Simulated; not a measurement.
**LaSb: how the settings move a single-point run**

Question: which choices in the input matter for LaSb?

Computed with an electronic-structure code (reference: DFT, PBE, plane waves, PAW, unless a step's input says otherwise).

## 1. The system as given

Symmetry: Fm-3m, No. 225, cubic system. Conventional cell: a = 6.563 Å, b = 6.563 Å, c = 6.563 Å, α = 90.00°, β = 90.00°, γ = 90.00°. Around La (site symmetry m-3m) lie 6 Sb at 3.28 Å. Around Sb (site symmetry m-3m) lie 6 La at 3.28 Å.

As a file:

```cif
data_structure
_symmetry_space_group_name_H-M 'Fm-3m'
_symmetry_Int_Tables_number 225
_cell_length_a 6.5628
_cell_length_b 6.5628
_cell_length_c 6.5628
_cell_angle_alpha 90.000
_cell_angle_beta 90.000
_cell_angle_gamma 90.000
_cell_volume 282.66
loop_
_atom_site_label
_atom_site_type_symbol
_atom_site_symmetry_multiplicity
_atom_site_Wyckoff_symbol
_atom_site_fract_x
_atom_site_fract_y
_atom_site_fract_z
_atom_site_occupancy
La1 La 4 a 0.00000 0.00000 0.00000 1
Sb1 Sb 4 b 0.50000 0.00000 0.00000 1
```

## 2. Baseline

File input.yaml:

```yaml
crystal:
  lattice:
    - [0.0, 3.2813849985, 3.2813849985]
    - [3.2813849985, 0.0, 3.2813849985]
    - [3.2813849985, 3.2813849985, 0.0]
  atoms:
    - { symbol: La, position: [0.0, 0.0, 0.0] }
    - { symbol: Sb, position: [0.5, 0.5, 0.5] }
kpoints:
  mp_grid: { grid: [4, 4, 4] }
hamiltonian:
  xc: pbe
scf:
  occupations: { method: fermi_dirac, width: 0.02 }
  n_extra_bands: 4
output:
  forces: true
  stress: true
  eigenvalues: true
  write_density: true
  write_potential: true
  elf: true
  volumetric_format: npy
```

On the command line:

```console
dft run input.yaml --threads 4 --pin off --max-ram 3686MiB --backend cpu --events-out ev --progress --plain --runs-dir out
```

From the output:

```text
[...]
Basis set: ecut = 420 eV, 1411 PW (Γ), exchange–correlation on 64×64×64 points (8 copies of the dense FFT grid, shifted against one another)
[...]
k-points: 8 of 64
[...]
SCF iter   1: F=—  HF=-12737.100856 eV  |F-HF|=—  |Δ(HF+E_count)|=         —  Δρ=1.23e-3  dr2=2.16e-3  ethr=1.77e-3  ⟨swp⟩=5.9  Hψ=621  notcnv=0
preconditioner: auto → none  [insulator: Δε(μ)=0.355 eV  Ē_g=10.567 eV  σ=0.020 eV  W_gap=1.00  n_scr=14 (ndim 8)  ℏωp=16.5 eV  f_vac=0.000  D(μ)=0.00/eV (n_scr^D=0)  ε∞_Penn≈3.4]
SCF iter   2: F=—  HF=-12737.100620 eV  |F-HF|=—  |Δ(HF+E_count)|=   2.36e-4  Δρ=1.02e-3  dr2=1.54e-3  ethr=8.31e-6  ⟨swp⟩=3.1  Hψ=383  notcnv=0
[...]
SCF iter   7: F=—  HF=-12737.100254 eV  |F-HF|=—  |Δ(HF+E_count)|=   1.94e-8  Δρ=1.96e-5  dr2=4.23e-7  ethr=3.85e-10  ⟨swp⟩=9.5  Hψ=1003  notcnv=0
SCF iter   8: F=-12737.100254 eV  HF=-12737.100254 eV  |F-HF|=1.34e-8  |Δ(HF+E_count)|=   1.48e-7  Δρ=3.70e-6  dr2=1.53e-8  ethr=3.85e-10  ⟨swp⟩=6.6  Hψ=920  notcnv=0
[...]
SCF converged after 8 iterations
Free energy (F): -12737.100254 eV
[...]
E sigma→0 (E₀):  -12737.100251 eV
[...]
Fermi energy:    9.240496 eV
[...]
  P = ⅓ Tr σ = -0.2568 GPa (-2.568 kbar)
[...]
```

It took 1.1 s on 4 threads of Arm Neoverse N1, shared host; peak memory 0.42 GiB.

## 3. Changing settings: ecutwfc 600

input.yaml, as its differences from that of step 2:

```diff
@@ -19,5 +19,3 @@
   eigenvalues: true
-  write_density: true
-  write_potential: true
-  elf: true
-  volumetric_format: npy
+basis:
+  ecutwfc: 600
```

On the command line:

```console
dft run input.yaml --threads 4 --pin off --max-ram 3686MiB --backend cpu --events-out ev --progress --plain --runs-dir out
```

The program printed (excerpt; [...] marks lines left out):

```text
Warning: RAYON_NUM_THREADS=4 ignored (pool sized by the plan → 4); use --threads N
scf.n_extra_bands = 4 over 13 filled bands (N_el = 26.0): the run solves 17 bands
[...]
Pseudopotentials: kind: paw
Pseudopotential: La, paw, valence charge 11, recommended cutoff 420 eV (normal), La.paw
Pseudopotential: Sb, paw, valence charge 15, recommended cutoff 420 eV (normal), Sb.paw
Functional definition: PBE
[...]
Crystal: 2 atoms, lattice volume = 70.665 Å³
Basis set: ecut = 600 eV, 2397 PW (Γ), exchange–correlation on 80×80×80 points (8 copies of the dense FFT grid, shifted against one another)
Bands: 17, of which v1, the nominal top of the filled ones, is band 13 counted from 1 (12 counted from 0)
Symmetry: 48 space group operations
Space group: Fm-3m (ITA 225), of the structure as read, at distance tolerance 4.1e-5 Å
k-points: 8 of 64
[...]
SCF iter   1: F=—  HF=-12737.102854 eV  |F-HF|=—  |Δ(HF+E_count)|=         —  Δρ=1.22e-3  dr2=1.97e-3  ethr=1.77e-3  ⟨swp⟩=6.0  Hψ=627  notcnv=0
[...]
SCF iter   8: F=-12737.102063 eV  HF=-12737.102063 eV  |F-HF|=1.76e-8  |Δ(HF+E_count)|=   3.95e-8  Δρ=4.29e-6  dr2=1.74e-8  ethr=3.85e-10  ⟨swp⟩=4.2  Hψ=433  notcnv=0
[...]
SCF converged after 8 iterations
Free energy (F): -12737.102063 eV
[...]
E sigma→0 (E₀):  -12737.102060 eV
Entropy (-TS):   -0.000005 eV (-0.003 meV/atom)
Fermi energy:    9.240510 eV
[...]
--- Forces (eV/Å), atoms counted from 1 ---
  atom   1  La    -0.00000000     0.00000000    -0.00000000
  atom   2  Sb     0.00000000     0.00000000     0.00000000
[...]
--- Stress (GPa, compression-positive) ---
       -0.256862      -0.000000       0.000000
        0.000000      -0.256862       0.000000
        0.000000       0.000000      -0.256862
  P = ⅓ Tr σ = -0.2569 GPa (-2.569 kbar)
--- Band table (eV; the first three rows and the last of 8) ---
  k-point 0: bands = ["-23.3807", "-18.4029", "-18.4029", "-18.3773", "-18.3773", "-18.3773", "-6.9905", "-6.9905", "-6.9905", "0.3822", "9.4184", "9.4184", "9.4184", "10.5323", "10.5323", "10.5323", "11.0799"]
[...]
```

Run time: 1.1 s. Hardware: 4 threads of Arm Neoverse N1, shared host; peak memory 0.46 GiB.

Changing the cutoff moves the energy by -0.9 meV/atom. More plane waves (600 against 420 eV) lower the energy, so the reference carries about that much basis error.

## 4. A further run, with the input changed

input.yaml, as its differences from that of step 2:

```diff
@@ -15,2 +15,4 @@
   n_extra_bands: 4
+  convergence: { dr2_threshold: 0.0001 }
+  max_iter: 68
 output:
@@ -19,5 +21 @@
   eigenvalues: true
-  write_density: true
-  write_potential: true
-  elf: true
-  volumetric_format: npy
```

On the command line:

```console
dft run input.yaml --threads 4 --pin off --max-ram 3686MiB --backend cpu --events-out ev --progress --plain --runs-dir out
```

The program printed (excerpt; [...] marks lines left out):

```text
Warning: scf.convergence.dr2_threshold = 1e-4 eV is looser than this run's default, which is 1e-7 eV or tighter. The error in the forces grows as the threshold's square root, so leave the key out unless less accurate forces are enough
Warning: output.stress: scf.convergence.dr2_threshold = 1e-4 eV is looser than the 2e-10 eV advised for a printed stress (1e-10 eV for each atom of the cell: 2). What an SCF threshold leaves in a stress goes as its square root, and in the free energy as the threshold itself, and one [...]
Warning: RAYON_NUM_THREADS=4 ignored (pool sized by the plan → 4); use --threads N
scf.n_extra_bands = 4 over 13 filled bands (N_el = 26.0): the run solves 17 bands
[...]
[... 4 set-up lines as earlier in the session ...]
[...]
Crystal: 2 atoms, lattice volume = 70.665 Å³
Basis set: ecut = 420 eV, 1411 PW (Γ), exchange–correlation on 64×64×64 points (8 copies of the dense FFT grid, shifted against one another)
Bands: 17, of which v1, the nominal top of the filled ones, is band 13 counted from 1 (12 counted from 0)
[... 2 set-up lines as earlier in the session ...]
k-points: 8 of 64
[...]
SCF iter   1: F=—  HF=-12737.100856 eV  |F-HF|=—  |Δ(HF+E_count)|=         —  Δρ=1.23e-3  dr2=2.16e-3  ethr=1.77e-3  ⟨swp⟩=5.9  Hψ=621  notcnv=0
[...]
SCF iter   6: F=-12737.100253 eV  HF=-12737.100254 eV  |F-HF|=5.02e-7  |Δ(HF+E_count)|=   5.71e-6  Δρ=2.70e-5  dr2=4.61e-7  ethr=6.60e-8  ⟨swp⟩=3.5  Hψ=629  notcnv=0
[...]
SCF converged after 6 iterations
Free energy (F): -12737.100253 eV
[...]
E sigma→0 (E₀):  -12737.100251 eV
Entropy (-TS):   -0.000005 eV (-0.003 meV/atom)
Fermi energy:    9.240476 eV
[...]
--- Forces (eV/Å), atoms counted from 1 ---
  atom   1  La    -0.00000000     0.00000000    -0.00000000
  atom   2  Sb     0.00000000     0.00000000    -0.00000000
[...]
--- Stress (GPa, compression-positive) ---
       -0.256884      -0.000000      -0.000000
        0.000000      -0.256884       0.000000
        0.000000      -0.000000      -0.256884
  P = ⅓ Tr σ = -0.2569 GPa (-2.569 kbar)
--- Band table (eV; the first three rows and the last of 8) ---
  k-point 0: bands = ["-23.3808", "-18.4027", "-18.4027", "-18.3771", "-18.3771", "-18.3771", "-6.9906", "-6.9906", "-6.9906", "0.3815", "9.4183", "9.4183", "9.4183", "10.5324", "10.5324", "10.5324", "11.0804"]
[...]
```

Run time: 0.86 s. Hardware: 4 threads of Arm Neoverse N1, shared host; peak memory 0.41 GiB.

## 5. A look at that input

The run converged and reported no error, with warnings (force scf threshold loose, stress scf threshold loose). Its log warns: «scf.convergence.dr2_threshold = 1e-4 eV is looser than this run's default, which is 1e-7 eV or tighter. The error in the forces grows as the threshold's square root ...»

The threshold asked is loose, but the program put off the close and ended at dr2 = 4.6e-7, so little accuracy was lost here.

The way back: delete scf.convergence.dr2_threshold (the default then holds).

Same state: the changed convergence setting leaves the energy within 0.5 meV/atom.

## 6. Changing settings: xc_grid 3

input.yaml, as its differences from that of step 2:

```diff
@@ -19,5 +19,3 @@
   eigenvalues: true
-  write_density: true
-  write_potential: true
-  elf: true
-  volumetric_format: npy
+basis:
+  xc_grid: 3
```

On the command line:

```console
dft run input.yaml --threads 4 --pin off --max-ram 3686MiB --backend cpu --events-out ev --progress --plain --runs-dir out
```

The program printed (excerpt; [...] marks lines left out):

```text
Warning: RAYON_NUM_THREADS=4 ignored (pool sized by the plan → 4); use --threads N
scf.n_extra_bands = 4 over 13 filled bands (N_el = 26.0): the run solves 17 bands
[...]
[... 4 set-up lines as earlier in the session ...]
[...]
Crystal: 2 atoms, lattice volume = 70.665 Å³
Basis set: ecut = 420 eV, 1411 PW (Γ), exchange–correlation on 96×96×96 points (27 copies of the dense FFT grid, shifted against one another)
Bands: 17, of which v1, the nominal top of the filled ones, is band 13 counted from 1 (12 counted from 0)
[... 2 set-up lines as earlier in the session ...]
k-points: 8 of 64
[...]
SCF iter   1: F=—  HF=-12737.100863 eV  |F-HF|=—  |Δ(HF+E_count)|=         —  Δρ=1.23e-3  dr2=2.16e-3  ethr=1.77e-3  ⟨swp⟩=5.9  Hψ=621  notcnv=0
[...]
SCF iter   8: F=-12737.100255 eV  HF=-12737.100255 eV  |F-HF|=1.29e-8  |Δ(HF+E_count)|=   1.51e-7  Δρ=3.63e-6  dr2=1.49e-8  ethr=3.85e-10  ⟨swp⟩=3.4  Hψ=606  notcnv=0
[...]
SCF converged after 8 iterations
Free energy (F): -12737.100255 eV
[...]
E sigma→0 (E₀):  -12737.100252 eV
Entropy (-TS):   -0.000005 eV (-0.003 meV/atom)
Fermi energy:    9.240496 eV
[...]
--- Forces (eV/Å), atoms counted from 1 ---
  atom   1  La    -0.00000000     0.00000000     0.00000000
  atom   2  Sb     0.00000000    -0.00000000     0.00000000
[...]
--- Stress (GPa, compression-positive) ---
       -0.256842       0.000000      -0.000000
       -0.000000      -0.256842       0.000000
       -0.000000       0.000000      -0.256842
  P = ⅓ Tr σ = -0.2568 GPa (-2.568 kbar)
--- Band table (eV; the first three rows and the last of 8) ---
  k-point 0: bands = ["-23.3809", "-18.4014", "-18.4014", "-18.3758", "-18.3758", "-18.3758", "-6.9908", "-6.9908", "-6.9908", "0.3817", "9.4184", "9.4184", "9.4184", "10.5323", "10.5323", "10.5323", "11.0802"]
[...]
```

It took 0.93 s on 4 threads of Arm Neoverse N1, shared host; peak memory 0.43 GiB.

Changing the numerical grids leaves the energy as it was (0.0 meV/atom).

## 7. Changed: ecutwfc 300

input.yaml, as its differences from that of step 2:

```diff
@@ -19,5 +19,3 @@
   eigenvalues: true
-  write_density: true
-  write_potential: true
-  elf: true
-  volumetric_format: npy
+basis:
+  ecutwfc: 300
```

On the command line:

```console
dft run input.yaml --threads 4 --pin off --max-ram 3686MiB --backend cpu --events-out ev --progress --plain --runs-dir out
```

The program printed (excerpt; [...] marks lines left out):

```text
Warning: basis.ecutwfc = 300 eV is below the records' recommended 420 eV, and the density's cutoff is lower with it unless basis.ecutrho_ratio is high enough to keep the records' density cutoff: compare with a run at a higher cutoff
Warning: RAYON_NUM_THREADS=4 ignored (pool sized by the plan → 4); use --threads N
scf.n_extra_bands = 4 over 13 filled bands (N_el = 26.0): the run solves 17 bands
[...]
[... 4 set-up lines as earlier in the session ...]
[...]
Crystal: 2 atoms, lattice volume = 70.665 Å³
Basis set: ecut = 300 eV, 869 PW (Γ), exchange–correlation on 54×54×54 points (8 copies of the dense FFT grid, shifted against one another)
Bands: 17, of which v1, the nominal top of the filled ones, is band 13 counted from 1 (12 counted from 0)
[... 2 set-up lines as earlier in the session ...]
k-points: 8 of 64
[...]
SCF iter   1: F=—  HF=-12736.962422 eV  |F-HF|=—  |Δ(HF+E_count)|=         —  Δρ=2.22e-3  dr2=2.38e-3  ethr=1.77e-3  ⟨swp⟩=5.4  Hψ=616  notcnv=0
[...]
SCF iter   8: F=-12736.963178 eV  HF=-12736.963178 eV  |F-HF|=2.99e-9  |Δ(HF+E_count)|=   4.28e-8  Δρ=1.60e-6  dr2=3.23e-9  ethr=3.85e-10  ⟨swp⟩=4.4  Hψ=487  notcnv=0
[...]
SCF converged after 8 iterations
Free energy (F): -12736.963178 eV
[...]
E sigma→0 (E₀):  -12736.963176 eV
Entropy (-TS):   -0.000004 eV (-0.002 meV/atom)
Fermi energy:    9.244283 eV
[...]
--- Forces (eV/Å), atoms counted from 1 ---
  atom   1  La    -0.00000000    -0.00000000     0.00000000
  atom   2  Sb     0.00000000    -0.00000000    -0.00000000
[...]
--- Stress (GPa, compression-positive) ---
       -0.292655      -0.000000      -0.000000
       -0.000000      -0.292655       0.000000
        0.000000      -0.000000      -0.292655
  P = ⅓ Tr σ = -0.2927 GPa (-2.927 kbar)
--- Band table (eV; the first three rows and the last of 8) ---
  k-point 0: bands = ["-23.3907", "-18.4636", "-18.4636", "-18.4377", "-18.4377", "-18.4377", "-6.9960", "-6.9960", "-6.9960", "0.3778", "9.4269", "9.4269", "9.4269", "10.5304", "10.5304", "10.5304", "11.0908"]
[...]
```

Wall time 0.71 s (4 threads of Arm Neoverse N1, shared host); peak memory 0.38 GiB.

Changing the cutoff moves the energy by +68.5 meV/atom. The lower cutoff gives the higher energy: the smaller basis describes the state less well. The log warns that the cutoff is under what these potentials recommend, so the shift is basis error.

## 8. Comparison

```csv
run,ending,energy change,pressure (GPa),gap (eV),force (eV/Å),cycles,time
reference,converged,0,-0.3,0.00,0.00,8,1.1 s
1: ecutwfc 600,converged,-0.9 meV/atom,-0.3,0.00,0.00,8,1.1 s
2: dr2_threshold 0.0001,converged,0.0 meV/atom,-0.3,0.00,0.00,6,0.86 s
3: xc_grid 3,converged,0.0 meV/atom,-0.3,0.00,0.00,8,0.93 s
4: ecutwfc 300,converged,+68.5 meV/atom,-0.3,0.00,0.00,8,0.71 s
```

Times don't compare one to one where runs were asked for different outputs or read a saved state (see the inputs); cycles may leave out searches for a lower state.

Residual by cycle in the longest SCF loop of each run; runs are numbered as in the table. The quantity is the density residual dr2, in eV.

```csv
cycle,reference,run 1,run 2,run 3,run 4
1,0.00216,0.00197,0.00216,0.00216,0.00238
2,0.00154,0.00129,0.00154,0.00154,0.00115
3,1.0e-4,9.4e-5,1.0e-4,1.0e-4,6.7e-5
4,2.2e-4,1.3e-4,2.2e-4,2.2e-4,1.1e-5
5,1.7e-5,1.9e-5,1.7e-5,1.7e-5,7.6e-6
6,5.0e-7,1.2e-6,4.6e-7,4.9e-7,1.5e-6
7,4.2e-7,1.1e-7,-,4.3e-7,1.1e-7
8,1.5e-8,1.7e-8,-,1.5e-8,3.2e-9
```

**Reading.** Of the converged runs whose energies compare with the reference's, «ecutwfc 300» moves the energy most (+68.5 meV/atom). Run 4 ran under the cutoff that the potentials recommend, as the log warns, so basis error is mixed into its values.
